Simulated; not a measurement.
**Ge³⁺ in [Ar] 3d10 4s1: an all-electron calculation**

Wanted: eigenvalues, radial structure and energy terms of the germanium ion Ge3+.

The numbers are computed with a radial shooting solver on a logarithmic mesh, Libxc functionals (scalar-relativistic Kohn-Sham, PBEsol, spin-unpolarised, spherical densities, finite nucleus), except any that are marked as measured or tabulated.

## (1) The system

| Quantity | Value |
| --- | --- |
| element | germanium (Z = 32) |
| charge | +3 |
| electrons | 29 |
| configuration | [Ar] 3d10 4s1 |
| nuclear rms radius | 4.0742 fm |

Outer shells as boxes (Hund's rule):

Ge³⁺
```
[Ar] core
3d [↑↓][↑↓][↑↓][↑↓][↑↓]
4s [↑ ]
```

## (2) The calculation

The run's settings:

```text
Z 32
configuration [Ar] 3d10 4s1
relativity scalar-relativistic
functional pbe_sol,pbe_sol
spin unpolarised
nucleus finite rms 4.0742 fm
c 137.035999084
```

Command:

```sh
$ python run_ks.py task.json out
```

The same process makes all the runs of this session.

Q: Predict the outcome of this run.

**Answer**, as computed:

| quantity | value |
| --- | --- |
| total energy | -2095.16118 hartree |
| exchange-correlation share of it | 3.68 % |
| −T/E | 1.0180 |
| highest occupied level | 4s, -40.388 eV |
| most extended occupied level | 4s, <r> = 1.84 bohr |
| radius at density 0.001 e/bohr³ | 3.04 bohr |
| maxima of the radial density | 3 |
| ionisation energy, NIST | 45.716 (exp.) eV |

What this shows: 4 principal shells are occupied and 3 maxima appear in the radial density; where shells overlap, one shows as a shoulder or not at all. Relativity lifts −T/E to 1.018. Minus the highest eigenvalue, 40.388 eV, is 88 % of the tabulated ionisation energy (45.716 eV); the potential of a semilocal functional falls off too fast, so its top eigenvalue is too shallow. Spin polarisation and multiplet splitting are left out.

**Sources of the measured values.**

NIST reports: ionisation energy of Ge³⁺ 45.7155 eV.

Cost: the run behind this took 0.11 s of wall time on one thread (processor not recorded).
